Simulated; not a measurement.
# HgTe: stress in a strained cell

Aim: deform HgTe (equal xx and yy strain of -1 %) and compute stress, forces and field gradients with LAPW, PAW and all-electron datasets made for the crystal.

Program: an electronic-structure code. Level of theory: DFT PBE, scalar-relativistic. These are calculated values, not measurements.

### 1 The structure to begin with

Symmetry: F-43m, No. 216, cubic system. The conventional cell has a = 6.447 Å, b = 6.447 Å, c = 6.447 Å, α = 90.00°, β = 90.00°, γ = 90.00°. Around Hg (site symmetry -43m) lie 4 Te at 2.79 Å. Te (site symmetry -43m) has 4 Hg at 2.79 Å as nearest neighbours.

Structure file:

```
Hg Te
1.0
     0.00000    3.22350    3.22350
     3.22350    0.00000    3.22350
     3.22350    3.22350    0.00000
Hg Te
1 1
Direct
  0.00000 0.00000 0.00000
  0.75000 0.75000 0.75000
```

Atoms are numbered in the order of the input: Hg1, Te2.

### 2 After the deformation

Space group F-43m before, I-4m2 after.

### 3 All-electron LAPW

Contents of input.yaml:

```yaml
crystal:
  lattice:
    - [0.0, 3.191265, 3.2235]
    - [3.191265, 0.0, 3.2235]
    - [3.191265, 3.191265, 0.0]
  atoms:
    - { symbol: Hg, position: [0.0, 0.0, 0.0] }
    - { symbol: Te, position: [0.75, 0.75, 0.75] }
kpoints:
  mp_grid: { grid: [11, 11, 11] }
  band_path:
    path:
      - [0.0, 0.0, 0.0]
      - [0.5, 0.0, 0.5]
      - [0.75, 0.25, 0.5]
      - [0.5, 0.5, 0.5]
      - [0.0, 0.0, 0.0]
      - [0.5, 0.5, 0.0]
      - [0.6274875, 0.6274875, 0.254975]
      - [0.3725125, 0.3725125, 0.745025]
      - [0.0, 0.0, 0.0]
    npoints: 5
scf:
  occupations: { method: fermi_dirac, width: 0.03 }
hamiltonian:
  xc: pbe
  pseudopotentials: { kind: all_electron, lapw: { basis_error: 0.0005 } }
output:
  forces: true
  stress: true
  eigenvalues: true
```

Started as:

```
$ dft run input.yaml --threads 1 --pin off --max-ram 3072MiB --backend cpu --events-out ev --progress --plain --runs-dir out
```

What it wrote, shortened:

```text
LAPW: plane waves up to 8.644 Å⁻¹, error target 5.0e-4 eV per atom; small_component_spin mean_spin; Te in spheres of 1.370 Å, 24 of its electrons in bands, Dirac shells []; Hg in spheres of 1.403 Å, 44 of its electrons in bands, Dirac shells []
[...]
Pseudopotentials: kind: all_electron
Pseudopotential: Hg, LAPW, valence charge 44, Koelling and Harmon's equation, gaussian nucleus
Pseudopotential: Te, LAPW, valence charge 24, Koelling and Harmon's equation, gaussian nucleus
Functional definition: PBE
[...]
Crystal: 2 atoms, lattice volume = 65.657 Å³
Basis set: ecut = 284.668628930703 eV, 725 PW (Γ), exchange–correlation at level 2
Bands: 41, of which v1, the nominal top of the filled ones, is band 34 counted from 1 (33 counted from 0)
Symmetry: 8 space group operations
Space group: I-4m2 (ITA 119), of the structure as read, at distance tolerance 4.0e-5 Å
k-points: 126 of 1331 (time reversal used)
[...]
SCF iter   1: F=—  HF=-718714.659677 eV  |F-HF|=—  |Δ(HF+E_count)|=         —  Δρ=1.90e-2  dr2=4.22e-1  ethr=6.19e-4  ⟨swp⟩=2.4  Hψ=32280  notcnv=0
[...]
the basis was enlarged: its passes take 188.4 KiB over the memory plan, 1 of 1 planned eigensolver slots
[...]
SCF iter   7: F=-718714.444306 eV  HF=-718714.444306 eV  |F-HF|=8.42e-8  |Δ(HF+E_count)|=   9.48e-7  Δρ=7.35e-6  dr2=2.92e-8  ethr=6.67e-10  ⟨swp⟩=3.0  Hψ=15768  notcnv=0
[...]
NSCF: frozen V_eff on 41 k-points
SCF converged after 7 iterations
Free energy (F): -718714.444306 eV
[...]
E sigma→0 (E₀):  -718714.444240 eV
Entropy (-TS):   -0.000131 eV (-0.065 meV/atom)
Fermi energy:    11.393764 eV
[...]
--- Forces (eV/Å), atoms counted from 1 ---
  atom   1  Hg    -0.00000000    -0.00000000     0.00000000
  atom   2  Te     0.00000000     0.00000000     0.00000000
[...]
--- Stress (GPa, compression-positive) ---
        5.241809       0.000000      -0.000000
        0.000000       5.241809      -0.000000
       -0.000000      -0.000000       5.129822
  P = ⅓ Tr σ = 5.2045 GPa (52.045 kbar)
--- Band table (eV; the first three rows and the last of 126) ---
[...]
```

Run time: 94 s. Hardware: 1 thread of Intel Xeon Platinum 8488C (Sapphire Rapids), shared host; peak memory 0.76 GiB.

Read from it: pressure 5.20 GPa; no gap.

### 4 PAW with frozen cores

Contents of input.yaml:

```yaml
crystal:
  lattice:
    - [0.0, 3.191265, 3.2235]
    - [3.191265, 0.0, 3.2235]
    - [3.191265, 3.191265, 0.0]
  atoms:
    - { symbol: Hg, position: [0.0, 0.0, 0.0] }
    - { symbol: Te, position: [0.75, 0.75, 0.75] }
kpoints:
  mp_grid: { grid: [11, 11, 11] }
scf:
  occupations: { method: fermi_dirac, width: 0.03 }
hamiltonian:
  xc: pbe
  pseudopotentials: { kind: paw }
output:
  forces: true
  stress: true
  eigenvalues: true
  efg: { contact_densities: true }
```

Started as:

```
$ dft run input.yaml --threads 1 --pin off --max-ram 3072MiB --backend cpu --events-out ev --progress --plain --runs-dir out
```

What it wrote, shortened:

```text
Te, Hg: output.efg is read without spin–orbit coupling, which moves field gradients at and beside such atoms by some per cent and up to a factor of two; PAW files take it under magnetization.noncollinear and magnetization.spin_orbit
[...]
Pseudopotentials: kind: paw
Pseudopotential: Hg, paw, valence charge 20, recommended cutoff 420 eV (normal)
Pseudopotential: Te, paw, valence charge 16, recommended cutoff 420 eV (normal)
Functional definition: PBE
[...]
Crystal: 2 atoms, lattice volume = 65.657 Å³
Basis set: ecut = 420 eV, 1259 PW (Γ), exchange–correlation on 64×64×64 points (8 copies of the dense FFT grid, shifted against one another)
Bands: 22, of which v1, the nominal top of the filled ones, is band 18 counted from 1 (17 counted from 0)
Symmetry: 8 space group operations
Space group: I-4m2 (ITA 119), of the structure as read, at distance tolerance 4.0e-5 Å
[...]
Free energy (F): -20793.635396 eV
[...]
E sigma→0 (E₀):  -20793.635330 eV
Entropy (-TS):   -0.000131 eV (-0.065 meV/atom)
Fermi energy:    9.231616 eV
[...]
--- Forces (eV/Å), atoms counted from 1 ---
  atom   1  Hg     0.00000000     0.00000000    -0.00000000
  atom   2  Te    -0.00000000    -0.00000000    -0.00000000
[...]
--- Stress (GPa, compression-positive) ---
        5.237933       0.000000      -0.000000
        0.000000       5.237933      -0.000000
       -0.000000      -0.000000       5.125881
  P = ⅓ Tr σ = 5.2006 GPa (52.006 kbar)
--- PAW observables at the nuclei: V_zz in 10²¹ V/m², potentials from the cell's mean, atoms counted from 1 ---
  atom   1  Hg V_zz =    -0.566099   η = 0.0000   by run symmetry: allowed
            electrostatic potential = -16789.064670 V   contact ρ = 14129289.081858 e/Å³
  atom   2  Te V_zz =    +0.543842   η = 0.0000   by run symmetry: allowed
            electrostatic potential = -8648.200517 V   contact ρ = 1468729.886787 e/Å³
--- Band table (eV; the first three rows and the last of 126) ---
[... band rows left out ...]
[...]
```

Run time: 11 s. Hardware: 1 thread of Intel Xeon Platinum 8488C (Sapphire Rapids), shared host; peak memory 0.58 GiB.

Read from it: pressure 5.20 GPa; no gap; Vzz Hg1 -0.57 (η = 0.00), Te2 0.54 (η = 0.00) (10²¹ V/m²).

### 5 All-electron PAW on datasets made for the crystal

Edit input.yaml of step 4 so:

```diff
@@ -14,3 +14,3 @@
   xc: pbe
-  pseudopotentials: { kind: paw }
+  pseudopotentials: { kind: all_electron, datasets: crystal }
 output:
```

Started as:

```
$ dft run input.yaml --threads 1 --pin off --max-ram 3072MiB --backend cpu --events-out ev --progress --plain --runs-dir out
```

What it wrote, shortened:

```text
[...]
Te, Hg: output.efg is read without spin–orbit coupling, which moves field gradients at and beside such atoms by some per cent and up to a factor of two; PAW files take it under magnetization.noncollinear and magnetization.spin_orbit
[...]
Pseudopotentials: kind: all_electron
Pseudopotential: Hg, paw, valence charge 20, recommended cutoff 240 eV (normal), Koelling and Harmon's equation, gaussian nucleus
Pseudopotential: Te, paw, valence charge 16, recommended cutoff 240 eV (normal), Koelling and Harmon's equation, gaussian nucleus
Functional definition: PBE
[...]
Crystal: 2 atoms, lattice volume = 65.657 Å³
Basis set: ecut = 240 eV, 537 PW (Γ), exchange–correlation on 48×48×48 points (8 copies of the dense FFT grid, shifted against one another)
Bands: 13, of which v1, the nominal top of the filled ones, is band 9 counted from 1 (8 counted from 0)
Symmetry: 8 space group operations
[...]
  atom   1  Hg     0.00000000    -0.00000000     0.00000000
  atom   2  Te    -0.00000000     0.00000000    -0.00000000
[...]
--- Stress (GPa, compression-positive) ---
        5.242303      -0.000000      -0.000000
       -0.000000       5.242303      -0.000000
       -0.000000      -0.000000       5.130328
  P = ⅓ Tr σ = 5.2050 GPa (52.050 kbar)
  It holds what live shells' own plane waves past their cutoff add
--- PAW observables at the nuclei: V_zz in 10²¹ V/m², potentials from the cell's mean, atoms counted from 1 ---
  atom   1  Hg V_zz =    -0.557075   η = 0.0000   by run symmetry: allowed
            electrostatic potential = -16788.958864 V   contact ρ = 14120568.064330 e/Å³
  atom   2  Te V_zz =    +0.530961   η = 0.0000   by run symmetry: allowed
            electrostatic potential = -8648.172441 V   contact ρ = 1468571.081721 e/Å³
--- Band table (eV; the first three rows and the last of 126) ---
  k-point 0: bands = ["-0.8315", "3.8408", "3.8434", "3.8434", "4.4032", "4.4109", "10.7105", "11.3352", "11.3720", "11.3720", "15.5564"]
[...]
```

It took 18 s on 1 thread of Intel Xeon Platinum 8488C (Sapphire Rapids), shared host; peak memory 0.79 GiB.

This run gives: pressure 5.20 GPa; no gap; Vzz Hg1 -0.56 (η = 0.00), Te2 0.53 (η = 0.00) (10²¹ V/m²).

### 6 Side by side

Stress (GPa, compression positive):

```tsv
method	xx	yy	zz	yz	xz	xy
LAPW	5.24	5.24	5.13	0.00	0.00	0.00
PAW	5.24	5.24	5.13	0.00	0.00	0.00
crystal datasets	5.24	5.24	5.13	0.00	0.00	0.00
```

| method | pressure (GPa) | Vzz Hg1 (10²¹ V/m²) | Vzz Te2 (10²¹ V/m²) | SCF cycles, all passes |
| --- | --- | --- | --- | --- |
| LAPW | 5.20 | – | – | 7 |
| PAW | 5.20 | -0.57 | 0.54 | 6 |
| crystal datasets | 5.20 | -0.56 | 0.53 | 8 |

### 7 What came out

```
                                 quantity                                           value
                                 pressure  LAPW 5.20, PAW 5.20, crystal datasets 5.20 GPa
largest shear or deviatoric stress (LAPW)                                        0.07 GPa
```

**Reading.** The largest part of the stress beyond the pressure is 0.07 GPa in size, in the zz component; the atoms are carried along and not relaxed. No run of the undeformed cell stands beside it, so the pressure holds what the given cell had before the change. PAW: stress within 0.01 GPa of LAPW. Crystal datasets: stress within 0.01 GPa of LAPW. Spin-orbit coupling is left out, though the cell holds Hg; in elements this heavy it can shift bands and gaps by tenths of an eV.
